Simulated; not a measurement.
**AlH6OPSi: one molecule under many settings**

How do the results and run time of AlH6OPSi respond when the settings are drawn wide?

The runs use an electronic-structure code, Gaussian basis; the settings change from run to run.

## 1. The relaxed structure

The structure was relaxed beforehand with PBE0-D4 in a triple-zeta def2 set.

SMILES `O[P]([AlH2])[SiH3]`, 10 atoms, charge 0, spin multiplicity 1.

Atoms are counted from 1 here; the program's logs count them from 0.

Bond lengths: O1–P2 1.679 Å, O1–H5 0.961 Å, P2–Al3 2.317 Å, P2–Si4 2.253 Å, Al3–H6 1.583 Å, Al3–H7 1.586 Å, Si4–H8 1.487 Å, Si4–H9 1.491 Å, Si4–H10 1.488 Å. Angles: P2–O1–H5 109.1°, O1–P2–Al3 102.3°, O1–P2–Si4 102.5°, Al3–P2–Si4 95.4°, P2–Al3–H6 120.9°, P2–Al3–H7 115.9°, H6–Al3–H7 123.2°, P2–Si4–H8 109.1°, P2–Si4–H9 115.4°, P2–Si4–H10 106.0°, H8–Si4–H9 107.6°, H8–Si4–H10 109.8°, H9–Si4–H10 109.0°.

## 2. RPBE/pcseg-2

This run has density fitting with def2-universal-jkfit, finite nuclei, the search for lower states set to off.

File in.yaml:

```yaml
crystal:
  periodic: [false, false, false]
  atoms:
    - {symbol: O, position_ang: [-1.323491, 1.582986, -0.033978]}
    - {symbol: P, position_ang: [-0.787275, 0.212309, 0.774163]}
    - {symbol: Al, position_ang: [1.439347, 0.714381, 1.174888]}
    - {symbol: Si, position_ang: [-0.382262, -1.222982, -0.914596]}
    - {symbol: H, position_ang: [-2.265033, 1.692119, 0.123900]}
    - {symbol: H, position_ang: [1.960358, 2.207930, 1.107282]}
    - {symbol: H, position_ang: [2.357463, -0.506306, 1.602584]}
    - {symbol: H, position_ang: [-1.667878, -1.567490, -1.578437]}
    - {symbol: H, position_ang: [0.549994, -0.725093, -1.965794]}
    - {symbol: H, position_ang: [0.201779, -2.438955, -0.287213]}
basis:
  gaussian: {orbitals: pcseg-2, fitting: {mean_field: def2-universal-jkfit}, nuclear_model: gaussian}
hamiltonian: {xc: {name: RPBE}}
scf: {lower_state_search: off}
```

Run with:

```
> dft run in.yaml --threads 2 --pin off --events-out ev --progress --plain --max-ram 4352MiB
```

Standard output:

```text
Functional definition: RPBE
  name "RPBE"
  cite "Hammer, Hansen & Nørskov, Phys. Rev. B 59, 7413 (1999) doi:10.1103/PhysRevB.59.7413"
  cite "Perdew, Burke & Ernzerhof, Phys. Rev. Lett. 77, 3865 (1996) doi:10.1103/PhysRevLett.77.3865"
  parameter kappa = 0.804
  parameter beta = 0.06672455060314922
  exchange = rpbe_x(kappa = kappa, mu = beta*pi^2/3)
  correlation = pbe_c(beta = beta)
these checks for a lower state are left out or cut short: stability, starts, cluster_reference, orbital_swaps, neighbouring_geometries, increment
569 factors; integrals over basis functions are off by at most 1.3e0 eV
mean field evaluation 1: about -25901.5324 eV, gradient 5.8e1 eV
mean field evaluation 2: about -25827.2184 eV, gradient 1.6e2 eV
mean field evaluation 4: about -25907.4340 eV, gradient 1.3e1 eV
mean field evaluation 8: about -25907.9531 eV, gradient 1.1e-1 eV
mean field evaluation 16: about -25907.9538 eV, gradient 2.0e-5 eV
mean field -25907.95381783 eV, -952.0997417634 hartree, gradient 1.5e-6 eV, S^2 0.000000; 0 other end points of the search recorded, 0 dependent functions left out
reference -25907.95388058 eV, -952.0997440695 hartree; 28, 28 occupied and 188, 188 virtual orbitals, 569 factors
Total energy: -25907.95388058 eV, -952.0997440695 hartree
Checks for a lower state left out: stability, starts, cluster_reference, orbital_swaps, neighbouring_geometries, increment
```

Wall time 1.9 s (2 threads of Arm Neoverse V1, shared host).

## 3. B3LYP/def2-TZVPD

Options: D3(BJ) with three-body dispersion.

Changes to in.yaml since step 2:

```diff
@@ -14,4 +14,4 @@
 basis:
-  gaussian: {orbitals: pcseg-2, fitting: {mean_field: def2-universal-jkfit}, nuclear_model: gaussian}
-hamiltonian: {xc: {name: RPBE}}
-scf: {lower_state_search: off}
+  gaussian: {orbitals: def2-TZVPD}
+hamiltonian: {xc: {name: B3LYP}, dispersion: d3bjatm}
+output: {forces: true}
```

The command is unchanged.

Standard output:

```text
Functional definition: B3LYP
  name "B3LYP"
  cite "Stephens, Devlin, Chabalowski & Frisch, J. Phys. Chem. 98, 11623 (1994) doi:10.1021/j100096a001"
  cite "Becke, Phys. Rev. A 38, 3098 (1988) doi:10.1103/PhysRevA.38.3098"
  cite "Lee, Yang & Parr, Phys. Rev. B 37, 785 (1988) doi:10.1103/PhysRevB.37.785"
  cite "Vosko, Wilk & Nusair, Can. J. Phys. 58, 1200 (1980) doi:10.1139/p80-159"
  parameter a0 = 0.2
  parameter ax = 0.72
  parameter ac = 0.81
  exchange = (1 - a0 - ax)*slater_x + ax*b88_x + a0*exact_x
  correlation = (1 - ac)*vwn_rpa_c + ac*lyp_c
1337 factors; their error is unknown
mean field evaluation 1: about -25906.6907 eV, gradient 5.3e1 eV
mean field evaluation 2: about -25890.3889 eV, gradient 1.1e2 eV
mean field evaluation 4: about -25911.6146 eV, gradient 3.9e0 eV
mean field evaluation 8: about -25911.6587 eV, gradient 4.7e-2 eV
mean field evaluation 16: about -25911.6917 eV, gradient 1.2e-4 eV
mean field -25911.69166506 eV, -952.2371051155 hartree, gradient 3.1e-5 eV, S^2 0.000000; 0 other end points of the search recorded, 0 dependent functions left out
the calculation of the forces begins
reference -25911.69200000 eV, -952.2371174244 hartree; 28, 28 occupied and 195, 195 virtual orbitals, 1337 factors
Total energy: -25912.14626905 eV, -952.2538115041 hartree
Atom 0 at    -1.323491     1.582986    -0.033978 Å, force    -0.031749     0.186093    -0.120541 eV/Å
Atom 1 at    -0.787275     0.212309     0.774163 Å, force     0.084874    -0.200289     0.205795 eV/Å
Atom 2 at     1.439347     0.714381     1.174888 Å, force     0.156979     0.048415     0.059660 eV/Å
Atom 3 at    -0.382262    -1.222982    -0.914596 Å, force    -0.004291    -0.179262    -0.169386 eV/Å
Atom 4 at    -2.265033     1.692119     0.123900 Å, force    -0.128736     0.083111    -0.020893 eV/Å
Atom 5 at     1.960358     2.207930     1.107282 Å, force    -0.023577    -0.076154     0.004295 eV/Å
Atom 6 at     2.357463    -0.506306     1.602584 Å, force    -0.046509     0.066614    -0.019906 eV/Å
Atom 7 at    -1.667878    -1.567490    -1.578437 Å, force     0.076655     0.020897     0.035534 eV/Å
Atom 8 at     0.549994    -0.725093    -1.965794 Å, force    -0.049847    -0.020753     0.064415 eV/Å
Atom 9 at     0.201779    -2.438955    -0.287213 Å, force    -0.033800     0.071329    -0.038974 eV/Å
Dipole moment:    -0.169267     0.016059     0.039486 e Å
```

Wall time 10 s (2 threads of Arm Neoverse V1, shared host); peak memory 0.63 GiB.

Largest force 0.299 eV/Å, dipole 0.84 D.

## 4. PBE0-DH/def2-mTZVPP

This run has charge +1, multiplicity 2, coordinates scaled by 0.92, relativity set to scalar, high accuracy.

File in.yaml:

```yaml
crystal:
  periodic: [false, false, false]
  atoms:
    - {symbol: O, position_ang: [-1.217612, 1.456347, -0.031259]}
    - {symbol: P, position_ang: [-0.724293, 0.195324, 0.712230]}
    - {symbol: Al, position_ang: [1.324199, 0.657231, 1.080897]}
    - {symbol: Si, position_ang: [-0.351681, -1.125144, -0.841429]}
    - {symbol: H, position_ang: [-2.083830, 1.556750, 0.113988]}
    - {symbol: H, position_ang: [1.803530, 2.031295, 1.018700]}
    - {symbol: H, position_ang: [2.168866, -0.465802, 1.474378]}
    - {symbol: H, position_ang: [-1.534448, -1.442090, -1.452162]}
    - {symbol: H, position_ang: [0.505994, -0.667085, -1.808530]}
    - {symbol: H, position_ang: [0.185637, -2.243838, -0.264236]}
basis:
  gaussian: {orbitals: def2-mTZVPP}
total_charge: 1
magnetization: {spin_polarized: true, initial_magnetization: 1}
hamiltonian: {xc: {name: PBE0-DH}, pseudopotentials: {relativity: scalar}}
accuracy: high
```

The command is unchanged.

Standard output:

```text
Functional definition: PBE0-DH
  name "PBE0-DH"
  cite "Brémond & Adamo, J. Chem. Phys. 135, 024106 (2011) doi:10.1063/1.3604569"
  cite "Perdew, Burke & Ernzerhof, Phys. Rev. Lett. 77, 3865 (1996) doi:10.1103/PhysRevLett.77.3865"
  parameter a = 1/2
  parameter c = 1/8
  exchange = (1 - a)*pbe_x + a*exact_x
  correlation = (1 - c)*pbe_c + c*(mp2_os + mp2_ss)
2656 factors; integrals over basis functions are off by at most 4.5e-9 eV
mean field evaluation 1: about -25922.9610 eV, gradient 4.3e1 eV
mean field evaluation 2: about -25923.0046 eV, gradient 4.3e1 eV
mean field evaluation 4: about -25929.0438 eV, gradient 5.2e0 eV
mean field evaluation 8: about -25929.1970 eV, gradient 3.8e-1 eV
mean field evaluation 16: about -25929.2053 eV, gradient 6.8e-3 eV
mean field evaluation 32: about -25929.2053 eV, gradient 5.8e-7 eV
mean field -25929.20527359 eV, -952.8807183580 hartree, gradient 9.5e-8 eV, S^2 0.758847; 2 other end points of the search recorded, 0 dependent functions left out
16 core orbitals not correlated: weight in the atoms' cores, before any rotation towards them, 1.000 or more for the frozen orbitals, at most 0.000 for the correlated occupied ones
reference -25929.20527610 eV, -952.8807184502 hartree; 12, 11 occupied and 102, 103 virtual orbitals, 2656 factors
second order -16.26334209 eV of doubles, -0.00000000 eV of singles
Total energy: -25931.23819386 eV, -952.9554268000 hartree
Relativity: scalar
```

Run time: 25 s. Hardware: 2 threads of Arm Neoverse V1, shared host; peak memory 0.83 GiB.

⟨S²⟩ 0.759.

## 5. BLYP/def2-TZVPD

Options: unrestricted orbitals, coordinates scaled by 0.96, relativity set to scalar.

File in.yaml:

```yaml
crystal:
  periodic: [false, false, false]
  atoms:
    - {symbol: O, position_ang: [-1.270552, 1.519666, -0.032619]}
    - {symbol: P, position_ang: [-0.755784, 0.203816, 0.743196]}
    - {symbol: Al, position_ang: [1.381773, 0.685806, 1.127893]}
    - {symbol: Si, position_ang: [-0.366972, -1.174063, -0.878012]}
    - {symbol: H, position_ang: [-2.174432, 1.624435, 0.118944]}
    - {symbol: H, position_ang: [1.881944, 2.119613, 1.062991]}
    - {symbol: H, position_ang: [2.263164, -0.486054, 1.538481]}
    - {symbol: H, position_ang: [-1.601163, -1.504790, -1.515300]}
    - {symbol: H, position_ang: [0.527994, -0.696089, -1.887162]}
    - {symbol: H, position_ang: [0.193708, -2.341396, -0.275724]}
basis:
  gaussian: {orbitals: def2-TZVPD}
magnetization: {spin_polarized: true, initial_magnetization: 0}
hamiltonian: {xc: {name: BLYP}, pseudopotentials: {relativity: scalar}}
output: {forces: true}
```

The command is unchanged.

Standard output:

```text
Functional definition: BLYP
  name "BLYP"
  cite "Becke, Phys. Rev. A 38, 3098 (1988) doi:10.1103/PhysRevA.38.3098"
  cite "Lee, Yang & Parr, Phys. Rev. B 37, 785 (1988) doi:10.1103/PhysRevB.37.785"
  parameter beta = 0.0042
  parameter a = 0.04918
  parameter b = 0.132
  parameter c = 0.2533
  parameter d = 0.349
  exchange = b88_x(beta = beta)
  correlation = lyp_c(a = a, b = b, c = c, d = d)
1304 factors; their error is unknown
mean field evaluation 1: about -25947.8696 eV, gradient 4.5e1 eV
mean field evaluation 2: about -25877.5098 eV, gradient 1.2e2 eV
mean field evaluation 4: about -25954.8999 eV, gradient 9.8e0 eV
mean field evaluation 8: about -25955.5794 eV, gradient 9.0e-2 eV
mean field evaluation 16: about -25955.5590 eV, gradient 4.5e-5 eV
mean field -25955.55898426 eV, -953.8491993617 hartree, gradient 4.6e-5 eV, S^2 0.000000; 0 other end points of the search recorded, 0 dependent functions left out
the calculation of the forces begins
reference -25955.55942735 eV, -953.8492156452 hartree; 28, 28 occupied and 195, 195 virtual orbitals, 1304 factors
Total energy: -25955.55942735 eV, -953.8492156452 hartree
Relativity: scalar
Atom 0 at    -1.270552     1.519666    -0.032619 Å, force     1.469842     1.910930    -1.603025 eV/Å
Atom 1 at    -0.755784     0.203816     0.743196 Å, force    -0.217740    -1.563182     2.127266 eV/Å
Atom 2 at     1.381773     0.685806     1.127893 Å, force     0.426670     0.046274     0.187581 eV/Å
Atom 3 at    -0.366972    -1.174063    -0.878012 Å, force     0.036827    -0.259339    -0.212863 eV/Å
Atom 4 at    -2.174432     1.624435     0.118944 Å, force    -2.818931     0.599214     0.292615 eV/Å
Atom 5 at     1.881944     2.119613     1.062991 Å, force     0.331955     0.950959    -0.050142 eV/Å
Atom 6 at     2.263164    -0.486054     1.538481 Å, force     0.598452    -0.738929     0.274982 eV/Å
Atom 7 at    -1.601163    -1.504790    -1.515300 Å, force    -1.069382    -0.307253    -0.594842 eV/Å
Atom 8 at     0.527994    -0.696089    -1.887162 Å, force     0.762959     0.397155    -0.906114 eV/Å
Atom 9 at     0.193708    -2.341396    -0.275724 Å, force     0.479348    -1.035829     0.484543 eV/Å
Dipole moment:    -0.225210     0.061839     0.006903 e Å
```

Run time: 12 s. Hardware: 2 threads of Arm Neoverse V1, shared host; peak memory 0.38 GiB.

Largest force 2.897 eV/Å, dipole 1.12 D, ⟨S²⟩ 0.000.

## 6. rPW86-PBE/def2-TZVP

This run has a grid of angular degree 23, D3(BJ) with three-body dispersion, high accuracy.

File in.yaml:

```yaml
crystal:
  periodic: [false, false, false]
  atoms:
    - {symbol: O, position_ang: [-1.323491, 1.582986, -0.033978]}
    - {symbol: P, position_ang: [-0.787275, 0.212309, 0.774163]}
    - {symbol: Al, position_ang: [1.439347, 0.714381, 1.174888]}
    - {symbol: Si, position_ang: [-0.382262, -1.222982, -0.914596]}
    - {symbol: H, position_ang: [-2.265033, 1.692119, 0.123900]}
    - {symbol: H, position_ang: [1.960358, 2.207930, 1.107282]}
    - {symbol: H, position_ang: [2.357463, -0.506306, 1.602584]}
    - {symbol: H, position_ang: [-1.667878, -1.567490, -1.578437]}
    - {symbol: H, position_ang: [0.549994, -0.725093, -1.965794]}
    - {symbol: H, position_ang: [0.201779, -2.438955, -0.287213]}
basis:
  gaussian: {orbitals: def2-TZVP, final_grid: {core_spheres: 8, valence_spheres: 7, degree: 23}}
hamiltonian: {xc: {name: rPW86-PBE}, dispersion: d3bjatm}
accuracy: high
output: {forces: true}
```

Same command.

Standard output:

```text
Functional definition: rPW86-PBE
  name "rPW86-PBE"
  cite "Murray, Lee & Langreth, J. Chem. Theory Comput. 5, 2754 (2009) doi:10.1021/ct900365q"
  cite "Perdew, Burke & Ernzerhof, Phys. Rev. Lett. 77, 3865 (1996) doi:10.1103/PhysRevLett.77.3865"
  parent pbe
  exchange = rpw86_x
  correlation = pbe_c
3294 factors; integrals over basis functions are off by at most 3.8e-9 eV
mean field evaluation 1: about -25931.2636 eV, gradient 6.2e1 eV
mean field evaluation 2: about -25848.3730 eV, gradient 1.7e2 eV
mean field evaluation 4: about -25937.7696 eV, gradient 1.3e1 eV
mean field evaluation 8: about -25938.3779 eV, gradient 5.1e-1 eV
mean field evaluation 16: about -25938.3646 eV, gradient 2.6e-4 eV
mean field -25938.36456025 eV, -953.2173159343 hartree, gradient 5.0e-8 eV, S^2 0.000000; 0 other end points of the search recorded, 0 dependent functions left out
the calculation of the forces begins
reference -25938.36457470 eV, -953.2173164652 hartree; 28, 28 occupied and 150, 150 virtual orbitals, 3294 factors
Total energy: -25938.60983722 eV, -953.2263296965 hartree
Atom 0 at    -1.323491     1.582986    -0.033978 Å, force     0.214907     0.622084    -0.456447 eV/Å
Atom 1 at    -0.787275     0.212309     0.774163 Å, force     0.090714    -0.546688     0.550910 eV/Å
Atom 2 at     1.439347     0.714381     1.174888 Å, force     0.125128     0.022200     0.017857 eV/Å
Atom 3 at    -0.382262    -1.222982    -0.914596 Å, force     0.044374    -0.115027    -0.118918 eV/Å
Atom 4 at    -2.265033     1.692119     0.123900 Å, force    -0.521698     0.082752     0.067531 eV/Å
Atom 5 at     1.960358     2.207930     1.107282 Å, force     0.018573     0.041333     0.007217 eV/Å
Atom 6 at     2.357463    -0.506306     1.602584 Å, force     0.028068    -0.024057     0.022337 eV/Å
Atom 7 at    -1.667878    -1.567490    -1.578437 Å, force    -0.068140    -0.022253    -0.041306 eV/Å
Atom 8 at     0.549994    -0.725093    -1.965794 Å, force     0.040535     0.011590    -0.069322 eV/Å
Atom 9 at     0.201779    -2.438955    -0.287213 Å, force     0.027539    -0.071934     0.020141 eV/Å
Dipole moment:    -0.216670     0.037347     0.039926 e Å
```

Run time: 13 s. Hardware: 2 threads of Arm Neoverse V1, shared host; peak memory 0.69 GiB.

Largest force 0.801 eV/Å, dipole 1.07 D.

## 7. HF/def2-TZVPP

Changes to in.yaml since step 6:

```diff
@@ -14,5 +14,4 @@
 basis:
-  gaussian: {orbitals: def2-TZVP, final_grid: {core_spheres: 8, valence_spheres: 7, degree: 23}}
-hamiltonian: {xc: {name: rPW86-PBE}, dispersion: d3bjatm}
-accuracy: high
+  gaussian: {orbitals: def2-TZVPP}
+hamiltonian: {xc: {name: HF}}
 output: {forces: true}
```

The command is unchanged.

Standard output:

```text
Functional definition: HF
  name "HF"
  cite "Fock, Z. Phys. 61, 126 (1930) doi:10.1007/BF01340294"
  parent pbe
  exchange = exact_x
  correlation = 0
1538 factors; their error is unknown
mean field evaluation 1: about -25848.0228 eV, gradient 3.3e1 eV
mean field evaluation 2: about -25850.0482 eV, gradient 2.2e1 eV
mean field evaluation 4: about -25850.9147 eV, gradient 6.1e-1 eV
mean field evaluation 8: about -25851.1451 eV, gradient 3.3e-1 eV
mean field -25851.14522586 eV, -950.0120645150 hartree, gradient 1.5e-5 eV, S^2 0.000000; 0 other end points of the search recorded, 0 dependent functions left out
the calculation of the forces begins
reference -25851.14522586 eV, -950.0120645150 hartree; 28, 28 occupied and 213, 213 virtual orbitals, 1538 factors
Total energy: -25851.14522586 eV, -950.0120645150 hartree
Atom 0 at    -1.323491     1.582986    -0.033978 Å, force    -1.112825    -0.409670     0.536777 eV/Å
Atom 1 at    -0.787275     0.212309     0.774163 Å, force    -0.142178     0.459233    -0.291639 eV/Å
Atom 2 at     1.439347     0.714381     1.174888 Å, force     0.292661     0.169469     0.225233 eV/Å
Atom 3 at    -0.382262    -1.222982    -0.914596 Å, force    -0.155795    -0.363039    -0.281720 eV/Å
Atom 4 at    -2.265033     1.692119     0.123900 Å, force     1.155023     0.005668    -0.269581 eV/Å
Atom 5 at     1.960358     2.207930     1.107282 Å, force    -0.016065    -0.154622    -0.001585 eV/Å
Atom 6 at     2.357463    -0.506306     1.602584 Å, force    -0.043333     0.124095    -0.054485 eV/Å
Atom 7 at    -1.667878    -1.567490    -1.578437 Å, force     0.205019     0.043702     0.069802 eV/Å
Atom 8 at     0.549994    -0.725093    -1.965794 Å, force    -0.113067    -0.039041     0.176033 eV/Å
Atom 9 at     0.201779    -2.438955    -0.287213 Å, force    -0.069441     0.164205    -0.108837 eV/Å
Dipole moment:    -0.135964    -0.002113     0.034744 e Å
```

Wall time 6 s (2 threads of Arm Neoverse V1, shared host); peak memory 0.69 GiB.

Largest force 1.302 eV/Å, dipole 0.67 D.

## 8. wB97M-V/def2-TZVPD

This run has charge -1, multiplicity 2, coordinates scaled by 1.05, density fitting with def2-universal-jkfit, the search for lower states set to off.

File in.yaml:

```yaml
crystal:
  periodic: [false, false, false]
  atoms:
    - {symbol: O, position_ang: [-1.389666, 1.662135, -0.035676]}
    - {symbol: P, position_ang: [-0.826638, 0.222924, 0.812871]}
    - {symbol: Al, position_ang: [1.511314, 0.750100, 1.233633]}
    - {symbol: Si, position_ang: [-0.401375, -1.284131, -0.960326]}
    - {symbol: H, position_ang: [-2.378285, 1.776725, 0.130095]}
    - {symbol: H, position_ang: [2.058376, 2.318326, 1.162646]}
    - {symbol: H, position_ang: [2.475336, -0.531622, 1.682713]}
    - {symbol: H, position_ang: [-1.751272, -1.645864, -1.657359]}
    - {symbol: H, position_ang: [0.577493, -0.761348, -2.064084]}
    - {symbol: H, position_ang: [0.211868, -2.560902, -0.301574]}
basis:
  gaussian: {orbitals: def2-TZVPD, fitting: {mean_field: def2-universal-jkfit}}
total_charge: -1
magnetization: {spin_polarized: true, initial_magnetization: 1}
hamiltonian: {xc: {name: wB97M-V}}
scf: {lower_state_search: off}
output: {forces: true}
```

Same command.

Standard output:

```text
Functional definition: wB97M-V
  name "wB97M-V"
  cite "Mardirossian & Head-Gordon, J. Chem. Phys. 144, 214110 (2016) doi:10.1063/1.4952647"
  cite "Becke, J. Chem. Phys. 107, 8554 (1997) doi:10.1063/1.475007"
  cite "Vydrov & Van Voorhis, J. Chem. Phys. 133, 244103 (2010) doi:10.1063/1.3521275"
  # Of w^i u^j: cxij and so on, Table III.
  parameter omega = 0.3/bohr
  parameter cx = 0.15
  parameter cx01 = 1.007
  parameter cx10 = 0.259
  parameter css00 = 0.443
  parameter css04 = -1.437
  parameter css10 = -4.535
  parameter css20 = -3.390
  parameter css43 = 4.278
  parameter cos00 = 1.000
  parameter cos10 = 1.358
  parameter cos20 = 2.924
  parameter cos21 = -8.812
  parameter cos60 = -1.390
  parameter cos61 = 9.142
  parameter b = 6.0
  parameter c = 0.01
  gx(w, u) = 1 - cx + cx01*u + cx10*w
  gss(w, u) = css00 + css04*u^4 + css10*w + css20*w^2 + css43*w^4*u^3
  gos(w, u) = cos00 + cos10*w + (cos20 + cos21*u)*w^2 + (cos60 + cos61*u)*w^6
  exchange = spin_sum(e_x_unif_sr(omega)*gx(b97_w, b97_u_x)) + cx*exact_x_sr(omega) + exact_x_lr(omega)
  correlation = spin_sum(e_c_pw_mod_same_spin*gss(b97_w, b97_u_same))
      + integral(e_c_pw_mod_opposite_spin*gos(b97_w_opposite, b97_u_opposite)) + vv10(b, c)
these checks for a lower state are left out or cut short: stability, starts, cluster_reference, orbital_swaps, neighbouring_geometries, increment
569 factors; integrals over basis functions are off by at most 8.8e-1 eV
569 factors; integrals over basis functions are off by at most 3.0e-4 eV
mean field evaluation 1: about -25905.0318 eV, gradient 1.7e1 eV
mean field evaluation 2: about -25906.0154 eV, gradient 1.5e1 eV
mean field evaluation 4: about -25906.9332 eV, gradient 1.6e0 eV
mean field evaluation 8: about -25906.9893 eV, gradient 2.1e-1 eV
mean field evaluation 16: about -25906.9996 eV, gradient 1.2e-2 eV
mean field evaluation 32: about -25906.9996 eV, gradient 1.8e-6 eV
mean field -25906.99964768 eV, -952.0646766572 hartree, gradient 1.9e-6 eV, S^2 0.752896; 0 other end points of the search recorded, 0 dependent functions left out
the calculation of the forces begins
reference -25906.99972297 eV, -952.0646794239 hartree; 29, 28 occupied and 194, 195 virtual orbitals, 569 factors
Total energy: -25906.99972297 eV, -952.0646794239 hartree
Atom 0 at    -1.389666     1.662135    -0.035676 Å, force    -1.472304    -0.484569     0.567355 eV/Å
Atom 1 at    -0.826638     0.222924     0.812871 Å, force     0.190118     0.240103    -0.979565 eV/Å
Atom 2 at     1.511314     0.750100     1.233633 Å, force     0.367276     0.121896     0.039799 eV/Å
Atom 3 at    -0.401375    -1.284131    -0.960326 Å, force     0.080167     0.399946     0.211074 eV/Å
Atom 4 at    -2.378285     1.776725     0.130095 Å, force     2.088403    -0.481180    -0.230039 eV/Å
Atom 5 at     2.058376     2.318326     1.162646 Å, force    -0.335653    -0.754565     0.069707 eV/Å
Atom 6 at     2.475336    -0.531622     1.682713 Å, force    -0.523991     0.564089    -0.219965 eV/Å
Atom 7 at    -1.751272    -1.645864    -1.657359 Å, force     0.887531     0.015314     0.327631 eV/Å
Atom 8 at     0.577493    -0.761348    -2.064084 Å, force    -0.800932    -0.495199     0.808634 eV/Å
Atom 9 at     0.211868    -2.560902    -0.301574 Å, force    -0.480615     0.874166    -0.594631 eV/Å
Dipole moment:    -1.146679    -0.284180    -0.504430 e Å
Checks for a lower state left out: stability, starts, cluster_reference, orbital_swaps, neighbouring_geometries, increment
```

Run time: 39 s. Hardware: 2 threads of Arm Neoverse V1, shared host; peak memory 0.61 GiB.

Largest force 2.155 eV/Å, ⟨S²⟩ 0.753.

(Part 1 of 2 ends here.)
